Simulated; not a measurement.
Program: an electronic-structure code.

Input file:

```yaml
accuracy: low
crystal:
  lattice:
    - [9.194341, 0.0, 0.0]
    - [0.0, 9.415819, 0.0]
    - [0.0, 0.0, 5.723578]
  atoms:
    - { symbol: Pd, position: [0.50243607, 0.49831984, 0.26678832] }
    - { symbol: Pd, position: [0.7392529, 0.76413546, 0.4961868] }
    - { symbol: F, position: [0.80461419, 0.89198844, 0.73088752] }
    - { symbol: F, position: [0.62005823, 0.68351741, 0.76044203] }
    - { symbol: F, position: [0.1199249, 0.38995499, 0.53260027] }
    - { symbol: F, position: [0.89490502, 0.62447156, 0.50666757] }
    - { symbol: F, position: [0.149034, 0.14757594, 0.25078461] }
    - { symbol: F, position: [0.34133908, 0.35529228, 0.25986168] }
    - { symbol: F, position: [0.62612882, 0.44396337, 0.51921351] }
    - { symbol: F, position: [0.38635865, 0.58576226, 0.49024283] }
    - { symbol: Pd, position: [0.0084558, -0.01185786, 0.2600484] }
    - { symbol: Pd, position: [0.26345356, 0.23695612, 0.50239866] }
    - { symbol: F, position: [0.36236359, 0.35669752, 0.72367215] }
    - { symbol: F, position: [0.19226255, 0.1413822, 0.76012728] }
    - { symbol: F, position: [0.55889868, 0.88499791, 0.47207578] }
    - { symbol: F, position: [0.40824511, 0.10305771, 0.46056487] }
    - { symbol: F, position: [0.67343856, 0.62718523, 0.25215212] }
    - { symbol: F, position: [0.82649518, 0.86800144, 0.22723989] }
    - { symbol: F, position: [0.13902183, 0.87775984, 0.46307305] }
    - { symbol: F, position: [0.8920748, 0.11614063, 0.46031993] }
    - { symbol: Pd, position: [-0.00047103, 0.5101707, 0.73966613] }
    - { symbol: Pd, position: [0.2369481, 0.73333375, 0.02881714] }
    - { symbol: F, position: [0.34468172, 0.82850098, 0.30158167] }
    - { symbol: F, position: [0.09440708, 0.67001476, 0.22591318] }
    - { symbol: F, position: [0.60568372, 0.38794908, 1.0281478] }
    - { symbol: F, position: [0.35722035, 0.556872, 1.05415854] }
    - { symbol: F, position: [0.63092802, 0.16536386, 0.76881284] }
    - { symbol: F, position: [0.87708469, 0.35712425, 0.71468427] }
    - { symbol: F, position: [0.09430327, 0.41096158, 0.97726964] }
    - { symbol: F, position: [0.90906643, 0.61519283, 0.95650457] }
    - { symbol: Pd, position: [0.48963673, -0.00612302, 0.74674057] }
    - { symbol: Pd, position: [0.76155582, 0.2523339, 0.00713024] }
    - { symbol: F, position: [0.87693736, 0.37823327, 0.17814846] }
    - { symbol: F, position: [0.6624945, 0.160885, 0.27167313] }
    - { symbol: F, position: [0.13752715, 0.91099277, 1.02436772] }
    - { symbol: F, position: [0.9166314, 0.11080355, 1.00518344] }
    - { symbol: F, position: [0.12154473, 0.67266628, 0.73440302] }
    - { symbol: F, position: [0.35015162, 0.82000407, 0.78382187] }
    - { symbol: F, position: [0.40780492, 0.07660892, 1.01836204] }
total_charge: 1
basis:
  ecutwfc: 30.0
kpoints:
  mp_grid: { grid: [1, 1, 2] }
hamiltonian:
  xc: pbe
scf:
  occupations: { method: fermi_dirac, width: 0.05 }
  lower_state_search: "off"
  max_iter: 63
md:
  timestep: 2
  n_steps: 25
  ensemble: nve
  temperature: 1170.0
  initial_velocities: maxwell_boltzmann
  seed: 891962
```

Command:

```bash
$ dft run input.yaml --threads 2 --pin off --max-ram 5120MiB --backend cpu --events-out ev --progress --plain --runs-dir out
```

**Question.** What happens when this is run?

**Answer.** The program refused the input.

```
Error: inconsistent input (basis.ecutwfc, kpoints): the smallest per-k basis holds n_pw = 174 plane waves (k-point 1, counted from 0 among those solved) but the deck needs at least 181 band(s) per channel, and no run solves more bands than the smallest per-k basis has plane waves; raise basis.ecutwfc until the smallest per-k basis, which caps the automatic band count, holds at least 181 plane waves
```

Cost: the PBE dynamics run behind this (39 atoms in its input) lasted 0.04 s of wall time on 2 threads of Arm Neoverse V2, with a peak memory of 0.07 GiB. The host was shared, so the time is rough. The program was a development build.
